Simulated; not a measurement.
**Al₂O₃: a line through a two-coordinate scan**

Aim: follow the energy of Al₂O₃ (Cmc2_1, No. 36; 10 atoms in the cell) along one coordinate, engineering shear strain xy, with the other held at equal normal strain along x and y = −11.25 %.

Method: DFT PBEsol, scalar-relativistic, plane waves, PAW.

7 further runs of the same task are left out: 7 set aside as unsound or not needed.

### Step 1. The starting structure

Symmetry: Cmc2_1, No. 36, orthorhombic system. The conventional cell has a = 9.708 Å, b = 5.530 Å, c = 4.941 Å, α = 90.00°, β = 90.00°, γ = 90.00°. Al (site symmetry 1) has 4 O at 1.69 to 1.81 Å as nearest neighbours. Around O (site symmetry m) lie 2 Al at 1.69 Å. O (site symmetry 1) has 3 Al at 1.79 to 1.81 Å as nearest neighbours.

As a file:

```
Al O
1.0
     4.85415   -2.76495    0.00000
     4.85415    2.76495    0.00000
     0.00000    0.00000    4.94087
Al O
4 6
Direct
  0.99265 0.67174 0.93120
  0.32826 0.00735 0.93120
  0.67174 0.99265 0.43120
  0.00735 0.32826 0.43120
  0.78117 0.21883 0.49135
  0.89844 0.65882 0.58700
  0.34118 0.10156 0.58700
  0.65882 0.89844 0.08700
  0.10156 0.34118 0.08700
  0.21883 0.78117 0.99135
```

It goes back to an entry of the Materials Project, which need not be the stable form.

It is the result of an earlier relaxation at this level (volume 13.26 Å³/atom; gap on the mesh: 4.17 eV).

### Step 2. Plan of the line

The energy is mapped over two homogeneous strains (x along [1 0 0], y along [0 1 0], z along [0 0 1] of the conventional cell).

The axes are (1) engineering shear strain xy: 9 values from −30.0 %; (2) equal normal strain along x and y: 9 values from −15.00 %.

Nothing else is relaxed (fractional coordinates fixed). Energies count from the relaxed crystal. Points are written as (first, second).

### Step 3. The run at (−30.0 %, −11.25 %)

Contents of input.yaml:

```yaml
crystal:
  lattice:
    - [4.7227967488, -3.1820153972, 0.0]
    - [3.8933116001, 1.7257717325, 0.0]
    - [0.0, 0.0, 4.9408654884]
  atoms:
    - { symbol: Al, position: [0.9926472161, 0.6717424886, 0.9311962135] }
    - { symbol: Al, position: [0.3282575114, 0.0073527839, 0.9311962135] }
    - { symbol: Al, position: [0.6717424886, 0.9926472161, 0.4311962135] }
    - { symbol: Al, position: [0.0073527839, 0.3282575114, 0.4311962135] }
    - { symbol: O, position: [0.7811670664, 0.2188329336, 0.4913481659] }
    - { symbol: O, position: [0.8984411295, 0.6588190404, 0.5869997035] }
    - { symbol: O, position: [0.3411809596, 0.1015588705, 0.5869997035] }
    - { symbol: O, position: [0.6588190404, 0.8984411295, 0.0869997035] }
    - { symbol: O, position: [0.1015588705, 0.3411809596, 0.0869997035] }
    - { symbol: O, position: [0.2188329336, 0.7811670664, 0.9913481659] }
basis:
  ecutwfc: 520.0
kpoints:
  mp_grid: { grid: [6, 6, 6] }
hamiltonian:
  xc: pbesol
  pseudopotentials: { kind: paw, paw: { folder: soft_1 } }
scf:
  occupations: { method: gaussian, width: 0.05 }
output:
  forces: true
  stress: true
  eigenvalues: true
```

Launch:

```
$ dft run input.yaml --threads 4 --pin off --max-ram 8192MiB --backend cpu --events-out ev --progress --plain --runs-dir out
```

The program printed, cut to the lines that bear on the results:

```text
Warning: <dir> the record states the generating functional pbe (its physics header spells it `PBE`), which answers neither for hamiltonian.xc's functional nor for the pbesol family's — results may be inconsistent (PPs are generated against a specific XC)
[...]
Warning: RAYON_NUM_THREADS=4 ignored (pool sized by the plan → 4); use --threads N
[...]
Pseudopotentials: kind: paw
Pseudopotential: Al, paw, valence charge 3, recommended cutoff 420 eV (normal), <dir>
Pseudopotential: O, paw, valence charge 6, recommended cutoff 420 eV (normal), <dir>
Functional definition: PBEsol
[...]
Crystal: 10 atoms, lattice volume = 101.481 Å³
Basis set: ecut = 520 eV, 2713 PW (Γ), exchange–correlation on 90×64×80 points (8 copies of the dense FFT grid, shifted against one another)
Bands: 34, of which v1, the nominal top of the filled ones, is band 24 counted from 1 (23 counted from 0)
Symmetry: 2 space group operations
Space group: P21 (ITA 4), of the structure as read, at distance tolerance 4.7e-5 Å
k-points: 80 of 216 (time reversal used)
[...]
SCF iter   1: F=—  HF=-5474.872935 eV  |F-HF|=—  |Δ(HF+E_count)|=         —  Δρ=1.82e-1  dr2=2.99e1  ethr=3.10e-3  ⟨swp⟩=6.3  Hψ=13176  notcnv=0  defer=12
[...]
SCF iter  10: F=-5464.551192 eV  HF=-5464.551192 eV  |F-HF|=1.01e-8  |Δ(HF+E_count)|=   2.35e-7  Δρ=2.21e-6  dr2=4.35e-9  ethr=2.08e-10  ⟨swp⟩=10.6  Hψ=13460  notcnv=0
[...]
SCF converged after 10 iterations
Free energy (F): -5464.551192 eV
[...]
E sigma→0 (E₀):  -5464.551192 eV
Fermi energy:    7.572747 eV
[...]
--- Forces (eV/Å), atoms counted from 1 ---
  atom   1  Al     6.81187612    12.21120144    -8.43060493
  atom   2  Al    11.94516038    -8.64019359    -5.59462674
  atom   3  Al   -11.94516038     8.64019359    -5.59462674
  atom   4  Al    -6.81187612   -12.21120144    -8.43060493
  atom   5  O     12.48985025     2.51313090     2.04702245
  atom   6  O      6.23239274     2.76576913    12.55060013
  atom   7  O      0.38774799    -1.20788402    -0.57236834
  atom   8  O     -0.38774799     1.20788402    -0.57236834
[...]
--- Stress (GPa, compression-positive) ---
      120.815757      49.160052       0.000000
       49.160069      89.231329       0.000000
        0.000000       0.000000      36.431702
  P = ⅓ Tr σ = 82.1596 GPa (821.596 kbar)
--- Band table (eV; the first three rows and the last of 80) ---
[...]
```

Run time: 2.9 s. Hardware: 4 threads of AMD EPYC 9R45 (Zen 5), shared host; peak memory 0.64 GiB.

Energy on the map's scale: 1302 meV/atom.

### Step 4. Changing settings: symmetry.detect false, ecutwfc 550 eV, chi_scale 0.3

input.yaml, as its differences from that of step 3:

```diff
@@ -16,4 +16,5 @@
     - { symbol: O, position: [0.2188329336, 0.7811670664, 0.9913481659] }
+  symmetry: { detect: false }
 basis:
-  ecutwfc: 520.0
+  ecutwfc: "550 eV"
 kpoints:
@@ -25,5 +26,6 @@
   occupations: { method: gaussian, width: 0.05 }
+  initial_density: { chi_scale: 0.3 }
 output:
   forces: true
+  eigenvalues: true
   stress: true
-  eigenvalues: true
```

Launch:

```
$ dft run input.yaml --threads 4 --pin off --max-ram 8192MiB --backend cpu --events-out ev --progress --plain --runs-dir out
```

The program printed, cut to the lines that bear on the results:

```text
Warning: <dir> the record states the generating functional pbe (its physics header spells it `PBE`), which answers neither for hamiltonian.xc's functional nor for the pbesol family's — results may be inconsistent (PPs are generated against a specific XC)
[...]
Warning: RAYON_NUM_THREADS=4 ignored (pool sized by the plan → 4); use --threads N
[...]
[... 4 set-up lines as earlier in the session ...]
[...]
Crystal: 10 atoms, lattice volume = 101.481 Å³
Basis set: ecut = 550 eV, 2981 PW (Γ), exchange–correlation on 90×72×80 points (8 copies of the dense FFT grid, shifted against one another)
Bands: 34, of which v1, the nominal top of the filled ones, is band 24 counted from 1 (23 counted from 0)
Symmetry: 1 space group operations
k-points: 112 of 216 (time reversal used)
[...]
SCF iter   1: F=—  HF=-5467.973117 eV  |F-HF|=—  |Δ(HF+E_count)|=         —  Δρ=1.12e-1  dr2=1.05e1  ethr=3.10e-3  ⟨swp⟩=6.3  Hψ=18563  notcnv=0  defer=23
[...]
SCF iter   9: F=-5464.553109 eV  HF=-5464.553109 eV  |F-HF|=1.42e-7  |Δ(HF+E_count)|=   2.15e-6  Δρ=8.83e-6  dr2=7.48e-8  ethr=2.08e-10  ⟨swp⟩=9.1  Hψ=21192  notcnv=0
[...]
SCF converged after 9 iterations
Free energy (F): -5464.553109 eV
[...]
E sigma→0 (E₀):  -5464.553109 eV
Fermi energy:    7.572563 eV
[...]
--- Forces (eV/Å), atoms counted from 1 ---
  atom   1  Al     6.81108760    12.21029011    -8.42982843
  atom   2  Al    11.94352066    -8.64011934    -5.59421548
  atom   3  Al   -11.94352001     8.64011842    -5.59421366
  atom   4  Al    -6.81108672   -12.21028903    -8.42982625
  atom   5  O     12.48825634     2.51293261     2.04669599
  atom   6  O      6.23157390     2.76492300    12.54968574
  atom   7  O      0.38779072    -1.20780404    -0.57235512
  atom   8  O     -0.38779080     1.20780408    -0.57235519
[...]
--- Stress (GPa, compression-positive) ---
      120.800694      49.157581      -0.000001
       49.157601      89.223620       0.000001
       -0.000001       0.000001      36.424420
  P = ⅓ Tr σ = 82.1496 GPa (821.496 kbar)
--- Band table (eV; the first three rows and the last of 112) ---
[...]
```

Wall time 4.4 s (4 threads of AMD EPYC 9R45 (Zen 5), shared host); peak memory 0.71 GiB.

```csv
run,ending,energy change,pressure (GPa),gap (eV),force (eV/Å),cycles,time
step 3,converged,0,82.2,4.37,16.33,10,2.9 s
variant,converged,-0.2 meV/atom,82.1,4.37,16.33,9,4.4 s
```

Changing the use of symmetry, cutoff and start hardly moves the energy: -0.2 meV/atom. Cost: 9 SCF cycles against 10, 4.4 s against 2.9 s.

### Step 5. Point (−22.5 %, −11.25 %)

input.yaml, as its differences from that of step 3:

```diff
@@ -2,4 +2,4 @@
   lattice:
-    - [4.7227967488, -3.1820153972, 0.0]
-    - [3.8933116001, 1.7257717325, 0.0]
+    - [4.6191111052, -2.9999849391, 0.0]
+    - [3.9969972437, 1.9078021906, 0.0]
     - [0.0, 0.0, 4.9408654884]
```

Launch:

```
$ dft run input.yaml --threads 4 --pin off --max-ram 8192MiB --backend cpu --events-out ev --progress --plain --runs-dir out
```

The program printed, cut to the lines that bear on the results:

```text
Warning: <dir> the record states the generating functional pbe (its physics header spells it `PBE`), which answers neither for hamiltonian.xc's functional nor for the pbesol family's — results may be inconsistent (PPs are generated against a specific XC)
[...]
Warning: RAYON_NUM_THREADS=4 ignored (pool sized by the plan → 4); use --threads N
[...]
[... 4 set-up lines as earlier in the session ...]
[...]
Crystal: 10 atoms, lattice volume = 102.786 Å³
Basis set: ecut = 520 eV, 2771 PW (Γ), exchange–correlation on 90×72×80 points (8 copies of the dense FFT grid, shifted against one another)
Bands: 34, of which v1, the nominal top of the filled ones, is band 24 counted from 1 (23 counted from 0)
[... 2 set-up lines as earlier in the session ...]
k-points: 80 of 216 (time reversal used)
[...]
SCF iter  10: F=-5467.721299 eV  HF=-5467.721299 eV  |F-HF|=9.83e-9  |Δ(HF+E_count)|=   3.63e-7  Δρ=2.42e-6  dr2=5.14e-9  ethr=2.08e-10  ⟨swp⟩=11.1  Hψ=13627  notcnv=0
[...]
SCF converged after 10 iterations
Free energy (F): -5467.721299 eV
[...]
E sigma→0 (E₀):  -5467.721299 eV
Fermi energy:    7.363555 eV
[...]
--- Forces (eV/Å), atoms counted from 1 ---
  atom   1  Al     3.57423139     8.79566425    -6.30244459
  atom   2  Al    10.31991931    -6.13687918    -4.85828570
  atom   3  Al   -10.31991931     6.13687918    -4.85828570
  atom   4  Al    -3.57423139    -8.79566425    -6.30244459
  atom   5  O      9.49967158     2.80176492     2.29327994
  atom   6  O      4.53847956     1.53062376     9.00309357
  atom   7  O      0.15811394    -1.14630280    -0.13562478
  atom   8  O     -0.15811394     1.14630280    -0.13562478
[...]
--- Stress (GPa, compression-positive) ---
      112.827079      36.382340       0.000000
       36.382349      77.744167       0.000000
        0.000000       0.000000      30.066753
  P = ⅓ Tr σ = 73.5460 GPa (735.460 kbar)
--- Band table (eV; the first three rows and the last of 80) ---
[...]
```

Run time: 3 s. Hardware: 4 threads of AMD EPYC 9R45 (Zen 5), shared host; peak memory 0.63 GiB.

Energy on the map's scale: 985 meV/atom.

### Step 6. Changed: ecutwfc 40.4 Ry, mixing.algorithm anderson, mixing.beta 0.7, mixing.ndim 2

input.yaml, as its differences from that of step 5:

```diff
@@ -17,3 +17,3 @@
 basis:
-  ecutwfc: 520.0
+  ecutwfc: "40.4 Ry"
 kpoints:
@@ -25,5 +25,6 @@
   occupations: { method: gaussian, width: 0.05 }
+  mixing: { algorithm: anderson, beta: 0.7, ndim: 2 }
 output:
   forces: true
+  eigenvalues: true
   stress: true
-  eigenvalues: true
```

Launch:

```
$ dft run input.yaml --threads 4 --pin off --max-ram 8192MiB --backend cpu --events-out ev --progress --plain --runs-dir out
```

The program printed, cut to the lines that bear on the results:

```text
Warning: <dir> the record states the generating functional pbe (its physics header spells it `PBE`), which answers neither for hamiltonian.xc's functional nor for the pbesol family's — results may be inconsistent (PPs are generated against a specific XC)
[...]
Warning: RAYON_NUM_THREADS=4 ignored (pool sized by the plan → 4); use --threads N
[...]
[... 4 set-up lines as earlier in the session ...]
[...]
Crystal: 10 atoms, lattice volume = 102.786 Å³
Basis set: ecut = 549.6700021689576 eV, 3019 PW (Γ), exchange–correlation on 90×72×80 points (8 copies of the dense FFT grid, shifted against one another)
Bands: 34, of which v1, the nominal top of the filled ones, is band 24 counted from 1 (23 counted from 0)
[... 2 set-up lines as earlier in the session ...]
[...]
SCF converged after 15 iterations
Stability not checked: this state was not tested for a lower state beside it, because the mixer in use, unlike msr1, does not test its closes by its own steps (another_mixer; see scf.mixing.algorithm and scf.lower_state_search)
Free energy (F): -5467.722983 eV
[...]
E sigma→0 (E₀):  -5467.722983 eV
Fermi energy:    7.363270 eV
[...]
--- Forces (eV/Å), atoms counted from 1 ---
  atom   1  Al     3.57393075     8.79511993    -6.30205999
  atom   2  Al    10.31845223    -6.13686184    -4.85792237
  atom   3  Al   -10.31845223     6.13686184    -4.85792237
  atom   4  Al    -3.57393075    -8.79511993    -6.30205999
  atom   5  O      9.49832506     2.80138145     2.29295464
  atom   6  O      4.53810182     1.53022806     9.00264319
  atom   7  O      0.15814804    -1.14622259    -0.13557934
  atom   8  O     -0.15814804     1.14622259    -0.13557934
[...]
--- Stress (GPa, compression-positive) ---
      112.814205      36.380491       0.000000
       36.380500      77.738798       0.000000
        0.000000       0.000000      30.060836
  P = ⅓ Tr σ = 73.5379 GPa (735.379 kbar)
--- Band table (eV; the first three rows and the last of 80) ---
[...]
```

Wall time 4 s (4 threads of AMD EPYC 9R45 (Zen 5), shared host); peak memory 0.63 GiB.

```csv
run,ending,energy change,pressure (GPa),gap (eV),force (eV/Å),cycles,time
step 5,converged,0,73.5,4.81,12.95,10,3 s
variant,converged,-0.2 meV/atom,73.5,4.81,12.95,15,4 s
```

Changing the cutoff and mixing hardly moves the energy: -0.2 meV/atom.

### Step 7. The run at (−15.0 %, −11.25 %)

input.yaml, as its differences from that of step 5:

```diff
@@ -2,4 +2,4 @@
   lattice:
-    - [4.6191111052, -2.9999849391, 0.0]
-    - [3.9969972437, 1.9078021906, 0.0]
+    - [4.5154254616, -2.817954481, 0.0]
+    - [4.1006828873, 2.0898326487, 0.0]
     - [0.0, 0.0, 4.9408654884]
```

Launch:

```
$ dft run input.yaml --threads 4 --pin off --max-ram 8192MiB --backend cpu --events-out ev --progress --plain --runs-dir out
```

The program printed, cut to the lines that bear on the results:

```text
Warning: <dir> the record states the generating functional pbe (its physics header spells it `PBE`), which answers neither for hamiltonian.xc's functional nor for the pbesol family's — results may be inconsistent (PPs are generated against a specific XC)
[...]
Warning: RAYON_NUM_THREADS=4 ignored (pool sized by the plan → 4); use --threads N
[...]
[... 4 set-up lines as earlier in the session ...]
[...]
Crystal: 10 atoms, lattice volume = 103.719 Å³
Basis set: ecut = 520 eV, 2795 PW (Γ), exchange–correlation on 80×72×80 points (8 copies of the dense FFT grid, shifted against one another)
Bands: 34, of which v1, the nominal top of the filled ones, is band 24 counted from 1 (23 counted from 0)
[... 2 set-up lines as earlier in the session ...]
k-points: 80 of 216 (time reversal used)
[...]
SCF iter  10: F=-5469.919290 eV  HF=-5469.919290 eV  |F-HF|=8.94e-9  |Δ(HF+E_count)|=   2.25e-7  Δρ=2.26e-6  dr2=4.46e-9  ethr=2.08e-10  ⟨swp⟩=11.9  Hψ=13456  notcnv=0
[...]
SCF converged after 10 iterations
Free energy (F): -5469.919290 eV
[...]
E sigma→0 (E₀):  -5469.919290 eV
Fermi energy:    7.226441 eV
[...]
--- Forces (eV/Å), atoms counted from 1 ---
  atom   1  Al     0.66910157     5.87945739    -4.92893512
  atom   2  Al     8.51651018    -3.74466952    -4.27662387
  atom   3  Al    -8.51651018     3.74466952    -4.27662387
  atom   4  Al    -0.66910157    -5.87945739    -4.92893512
  atom   5  O      6.40422469     3.06538218     2.44121942
  atom   6  O      3.17192581     0.62747884     6.26855918
  atom   7  O     -0.17247640    -1.01788698     0.49579468
  atom   8  O      0.17247640     1.01788698     0.49579468
[...]
--- Stress (GPa, compression-positive) ---
      107.195315      24.039000       0.000000
       24.039007      69.936320       0.000000
        0.000000       0.000000      25.938639
  P = ⅓ Tr σ = 67.6901 GPa (676.901 kbar)
--- Band table (eV; the first three rows and the last of 80) ---
[...]
```

Wall time 3 s (4 threads of AMD EPYC 9R45 (Zen 5), shared host); peak memory 0.64 GiB.

That is 765 meV/atom from the zero.

### Step 8. Grid point (−7.5 %, −11.25 %)

input.yaml, as its differences from that of step 7:

```diff
@@ -2,4 +2,4 @@
   lattice:
-    - [4.5154254616, -2.817954481, 0.0]
-    - [4.1006828873, 2.0898326487, 0.0]
+    - [4.4117398181, -2.6359240229, 0.0]
+    - [4.2043685309, 2.2718631068, 0.0]
     - [0.0, 0.0, 4.9408654884]
```

Launch:

```
$ dft run input.yaml --threads 4 --pin off --max-ram 8192MiB --backend cpu --events-out ev --progress --plain --runs-dir out
```

The program printed, cut to the lines that bear on the results:

```text
Warning: <dir> the record states the generating functional pbe (its physics header spells it `PBE`), which answers neither for hamiltonian.xc's functional nor for the pbesol family's — results may be inconsistent (PPs are generated against a specific XC)
[...]
Warning: RAYON_NUM_THREADS=4 ignored (pool sized by the plan → 4); use --threads N
[...]
[... 4 set-up lines as earlier in the session ...]
[...]
Crystal: 10 atoms, lattice volume = 104.278 Å³
Basis set: ecut = 520 eV, 2799 PW (Γ), exchange–correlation on 80×72×80 points (8 copies of the dense FFT grid, shifted against one another)
Bands: 34, of which v1, the nominal top of the filled ones, is band 24 counted from 1 (23 counted from 0)
[... 2 set-up lines as earlier in the session ...]
k-points: 80 of 216 (time reversal used)
[...]
SCF iter  10: F=-5471.212554 eV  HF=-5471.212554 eV  |F-HF|=3.04e-9  |Δ(HF+E_count)|=   3.92e-8  Δρ=5.08e-6  dr2=2.01e-8  ethr=2.08e-10  ⟨swp⟩=12.3  Hψ=12909  notcnv=0
[...]
SCF converged after 10 iterations
Free energy (F): -5471.212554 eV
[...]
E sigma→0 (E₀):  -5471.212554 eV
Fermi energy:    7.152879 eV
[...]
--- Forces (eV/Å), atoms counted from 1 ---
  atom   1  Al    -1.95865096     3.29194945    -4.15115808
  atom   2  Al     6.52941117    -1.42178281    -3.91520811
  atom   3  Al    -6.52941117     1.42178281    -3.91520811
  atom   4  Al     1.95865096    -3.29194945    -4.15115808
  atom   5  O      3.22498212     3.24619154     2.51896541
  atom   6  O      2.09320670    -0.02445123     4.17042362
  atom   7  O     -0.63363012    -0.80643419     1.37698688
  atom   8  O      0.63363012     0.80643419     1.37698688
[...]
--- Stress (GPa, compression-positive) ---
      103.843487      11.958336       0.000000
       11.958340      65.404501       0.000000
        0.000000       0.000000      23.616446
  P = ⅓ Tr σ = 64.2881 GPa (642.881 kbar)
--- Band table (eV; the first three rows and the last of 80) ---
[...]
```

Run time: 3 s. Hardware: 4 threads of AMD EPYC 9R45 (Zen 5), shared host; peak memory 0.64 GiB.

That is 636 meV/atom from the zero.

[end of part 1 of 2]
